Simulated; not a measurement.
# Sc: stress in a strained cell

Sc is deformed so: zz strain of +2 %. What stress and forces result, by LAPW, PAW and all-electron datasets made for the crystal?

Program: an electronic-structure code. Level of theory: DFT PBEsol, scalar-relativistic. These are calculated values, not measurements.

## Step 1: Starting point

It takes space group Fm-3m (No. 225, cubic). Conventional cell: a = 4.541 Å, b = 4.541 Å, c = 4.541 Å, α = 90.00°, β = 90.00°, γ = 90.00°. Around Sc (site symmetry m-3m) lie 12 Sc at 3.21 Å.

Structure file:

```cif
data_structure
_symmetry_space_group_name_H-M 'P 1'
_symmetry_Int_Tables_number 1
_cell_length_a 3.2110
_cell_length_b 3.2110
_cell_length_c 3.2110
_cell_angle_alpha 60.000
_cell_angle_beta 60.000
_cell_angle_gamma 60.000
_cell_volume 23.41
loop_
_atom_site_label
_atom_site_type_symbol
_atom_site_fract_x
_atom_site_fract_y
_atom_site_fract_z
_atom_site_occupancy
Sc1 Sc 0.00000 0.00000 0.00000 1
```

## Step 2: The deformed structure

Space group Fm-3m before, I4/mmm after.

## Step 3: Full-potential LAPW

The input, input.yaml:

```yaml
crystal:
  lattice:
    - [0.0, 2.2705, 2.31591]
    - [2.2705, 0.0, 2.31591]
    - [2.2705, 2.2705, 0.0]
  atoms:
    - { symbol: Sc, position: [0.0, 0.0, 0.0] }
kpoints:
  mp_grid: { grid: [12, 12, 12] }
  band_path:
    path:
      - [0.0, 0.0, 0.0]
      - [0.0, 0.5, 0.5]
      - [0.25, 0.75, 0.5]
      - [0.0, 0.5, 0.0]
      - [0.0, 0.0, 0.0]
      - [0.5, 0.5, 0.0]
      - [0.3701460977, 0.6298539023, 0.0]
      - [-0.3701460977, 0.3701460977, 0.0]
      - [0.0, 0.0, 0.0]
    npoints: 5
scf:
  occupations: { method: fermi_dirac, width: 0.03 }
hamiltonian:
  xc: pbesol
  pseudopotentials: { kind: all_electron, lapw: { basis_error: 0.00025 } }
output:
  forces: true
  stress: true
  eigenvalues: true
```

On the command line:

```console
> dft run input.yaml --threads 1 --pin off --max-ram 3072MiB --backend cpu --events-out ev --progress --plain --runs-dir out
```

The log of the run (excerpt; [...] marks lines left out):

```text
LAPW: plane waves up to 7.239 Å⁻¹, error target 2.5e-4 eV per atom; small_component_spin mean_spin; Sc in spheres of 1.605 Å, 11 of its electrons in bands, Dirac shells []
[...]
Pseudopotentials: kind: all_electron
Pseudopotential: Sc, LAPW, valence charge 11, Koelling and Harmon's equation, gaussian nucleus
Functional definition: PBEsol
[...]
Crystal: 1 atoms, lattice volume = 23.878 Å³
Basis set: ecut = 199.6276284046485 eV, 169 PW (Γ), exchange–correlation at level 2
Bands: 10, of which v1, the nominal top of the filled ones, is band 6 counted from 1 (5 counted from 0)
Symmetry: 16 space group operations
Space group: I4/mmm (ITA 139), of the structure as read, at distance tolerance 2.9e-5 Å
k-points: 163 of 1728
[...]
SCF iter   1: F=—  HF=-20771.127899 eV  |F-HF|=—  |Δ(HF+E_count)|=         —  Δρ=1.07e-2  dr2=2.62e-2  ethr=2.36e-4  ⟨swp⟩=3.0  Hψ=12314  notcnv=0
[...]
SCF iter   5: F=-20771.080039 eV  HF=-20771.080039 eV  |F-HF|=4.56e-8  |Δ(HF+E_count)|=   6.98e-7  Δρ=1.03e-5  dr2=2.03e-8  ethr=2.55e-8  ⟨swp⟩=2.0  Hψ=4685  notcnv=0
[...]
NSCF: frozen V_eff on 41 k-points
SCF converged after 5 iterations
Free energy (F): -20771.080039 eV
[...]
E sigma→0 (E₀):  -20771.077567 eV
Entropy (-TS):   -0.004944 eV (-4.944 meV/atom)
Fermi energy:    9.896901 eV
[...]
--- Forces (eV/Å), atoms counted from 1 ---
  atom   1  Sc    -0.00000000     0.00000000    -0.00000000
[...]
--- Stress (GPa, compression-positive) ---
       -0.376483       0.000000       0.000000
        0.000000      -0.376483       0.000000
        0.000000       0.000000      -1.059142
  P = ⅓ Tr σ = -0.6040 GPa (-6.040 kbar)
--- Band table (eV; the first three rows and the last of 163) ---
  k-point 0: bands = ["-39.2460", "-17.7267", "-17.7259", "-17.7259", "4.6473", "11.4305", "11.5642", "11.5642", "12.8787", "13.0375"]
[...]
```

Run time: 5.5 s. Hardware: 1 thread of Intel Xeon 6975P-C (Granite Rapids), shared host; peak memory 0.32 GiB.

Read from it: pressure -0.60 GPa; no gap.

## Step 4: PAW with frozen cores

The input, input.yaml:

```yaml
crystal:
  lattice:
    - [0.0, 2.2705, 2.31591]
    - [2.2705, 0.0, 2.31591]
    - [2.2705, 2.2705, 0.0]
  atoms:
    - { symbol: Sc, position: [0.0, 0.0, 0.0] }
kpoints:
  mp_grid: { grid: [12, 12, 12] }
scf:
  occupations: { method: fermi_dirac, width: 0.03 }
hamiltonian:
  xc: pbesol
  pseudopotentials: { kind: paw }
output:
  forces: true
  stress: true
  eigenvalues: true
  efg: { contact_densities: true }
```

On the command line:

```console
> dft run input.yaml --threads 1 --pin off --max-ram 3072MiB --backend cpu --events-out ev --progress --plain --runs-dir out
```

The log of the run (excerpt; [...] marks lines left out):

```text
[...]
Pseudopotentials: kind: paw
Pseudopotential: Sc, paw, valence charge 11, recommended cutoff 420 eV (normal)
[... 1 set-up line as earlier in the session ...]
[...]
Crystal: 1 atoms, lattice volume = 23.878 Å³
Basis set: ecut = 420 eV, 475 PW (Γ), exchange–correlation on 48×48×48 points (8 copies of the dense FFT grid, shifted against one another)
Bands: 10, of which v1, the nominal top of the filled ones, is band 6 counted from 1 (5 counted from 0)
[... 2 set-up lines as earlier in the session ...]
k-points: 163 of 1728
[...]
SCF iter   1: F=—  HF=-2111.325578 eV  |F-HF|=—  |Δ(HF+E_count)|=         —  Δρ=3.58e-3  dr2=2.40e-3  ethr=1.77e-3  ⟨swp⟩=4.4  Hψ=8496  notcnv=0
[...]
SCF iter   6: F=-2111.324335 eV  HF=-2111.324335 eV  |F-HF|=9.09e-13  |Δ(HF+E_count)|=   1.53e-9  Δρ=4.30e-7  dr2=1.37e-11  ethr=3.72e-11  ⟨swp⟩=2.2  Hψ=4859  notcnv=0
[...]
SCF converged after 6 iterations
Free energy (F): -2111.324335 eV
[...]
E sigma→0 (E₀):  -2111.321870 eV
Entropy (-TS):   -0.004930 eV (-4.930 meV/atom)
Fermi energy:    9.575809 eV
[...]
--- Forces (eV/Å), atoms counted from 1 ---
  atom   1  Sc    -0.00000000     0.00000000    -0.00000000
[...]
--- Stress (GPa, compression-positive) ---
       -0.377024       0.000000       0.000000
        0.000000      -0.377024       0.000000
        0.000000       0.000000      -1.060319
  P = ⅓ Tr σ = -0.6048 GPa (-6.048 kbar)
--- PAW observables at the nuclei: V_zz in 10²¹ V/m², potentials from the cell's mean, atoms counted from 1 ---
  atom   1  Sc V_zz =    -0.088254   η = 0.0000   by run symmetry: allowed
            electrostatic potential = -2368.672233 V   contact ρ = 48433.116243 e/Å³
--- Band table (eV; the first three rows and the last of 163) ---
  k-point 0: bands = ["-39.5655", "-18.0481", "-18.0473", "-18.0473", "4.3260", "11.1103", "11.2439", "11.2439", "12.5588", "12.7177"]
[...]
```

Wall time 1.7 s (1 thread of Intel Xeon 6975P-C (Granite Rapids), shared host); peak memory 0.38 GiB.

This run gives: pressure -0.60 GPa; no gap; Vzz Sc -0.09 (η = 0.00) (10²¹ V/m²).

## Step 5: All-electron PAW on datasets made for the crystal

Changes to input.yaml since step 4:

```diff
@@ -13,3 +13,3 @@
   xc: pbesol
-  pseudopotentials: { kind: paw }
+  pseudopotentials: { kind: all_electron, datasets: crystal }
 output:
```

On the command line:

```console
> dft run input.yaml --threads 1 --pin off --max-ram 3072MiB --backend cpu --events-out ev --progress --plain --runs-dir out
```

The log of the run (excerpt; [...] marks lines left out):

```text
[...]
band count auto-derived: 11 (N_el = 11.0; filled up to band 6; 10 by the electrons, moments and atoms)
[...]
[... 1 set-up line as earlier in the session ...]
Pseudopotential: Sc, paw, valence charge 11, recommended cutoff 220 eV (normal), Koelling and Harmon's equation, gaussian nucleus
[... 1 set-up line as earlier in the session ...]
[...]
Crystal: 1 atoms, lattice volume = 23.878 Å³
Basis set: ecut = 220 eV, 169 PW (Γ), exchange–correlation on 32×32×32 points (8 copies of the dense FFT grid, shifted against one another)
Bands: 11, of which v1, the nominal top of the filled ones, is band 6 counted from 1 (5 counted from 0)
[... 2 set-up lines as earlier in the session ...]
k-points: 163 of 1728
[...]
In the spheres:  the bands' charges fall short by 3.8e-7 e at most (sound up to 1e-3)
Fermi energy:    9.896841 eV
[...]
  The terms above E_closure are by the made datasets' own strengths, without shells solved beside the bands.
--- Forces (eV/Å), atoms counted from 1 ---
  atom   1  Sc    -0.00000000     0.00000000     0.00000000
[...]
--- Stress (GPa, compression-positive) ---
       -0.377164       0.000000       0.000000
        0.000000      -0.377164       0.000000
        0.000000       0.000000      -1.059718
  P = ⅓ Tr σ = -0.6047 GPa (-6.047 kbar)
--- PAW observables at the nuclei: V_zz in 10²¹ V/m², potentials from the cell's mean, atoms counted from 1 ---
  atom   1  Sc V_zz =    -0.090196   η = 0.0000   by run symmetry: allowed
            electrostatic potential = -2367.278132 V   contact ρ = 48478.490904 e/Å³
--- Band table (eV; the first three rows and the last of 163) ---
  k-point 0: bands = ["-39.2462", "-17.7270", "-17.7262", "-17.7262", "4.6474", "11.4304", "11.5640", "11.5640", "12.8785"]
[...]
```

It took 4.2 s on 1 thread of Intel Xeon 6975P-C (Granite Rapids), shared host; peak memory 0.36 GiB.

Result: pressure -0.60 GPa; no gap; Vzz Sc -0.09 (η = 0.00) (10²¹ V/m²).

## Step 6: Stress and forces compared

Stress (GPa, compression positive):

```csv
method,xx,yy,zz,yz,xz,xy
LAPW,-0.38,-0.38,-1.06,0.00,0.00,0.00
PAW,-0.38,-0.38,-1.06,0.00,0.00,0.00
crystal datasets,-0.38,-0.38,-1.06,0.00,0.00,0.00
```

| method | pressure (GPa) | Vzz Sc (10²¹ V/m²) | SCF cycles, all passes |
| --- | --- | --- | --- |
| LAPW | -0.60 | – | 5 |
| PAW | -0.60 | -0.09 | 6 |
| crystal datasets | -0.60 | -0.09 | 7 |

## Step 7: Summary of results

```
                                 quantity                                              value
                                 pressure  LAPW -0.60, PAW -0.60, crystal datasets -0.60 GPa
largest shear or deviatoric stress (LAPW)                                           0.46 GPa
```

The largest part of the stress beyond the pressure is 0.46 GPa in size, in the zz component. No run of the undeformed cell stands beside it, so the pressure holds what the given cell had before the change. PAW: stress within 0.01 GPa of LAPW. Crystal datasets: stress within 0.01 GPa of LAPW.
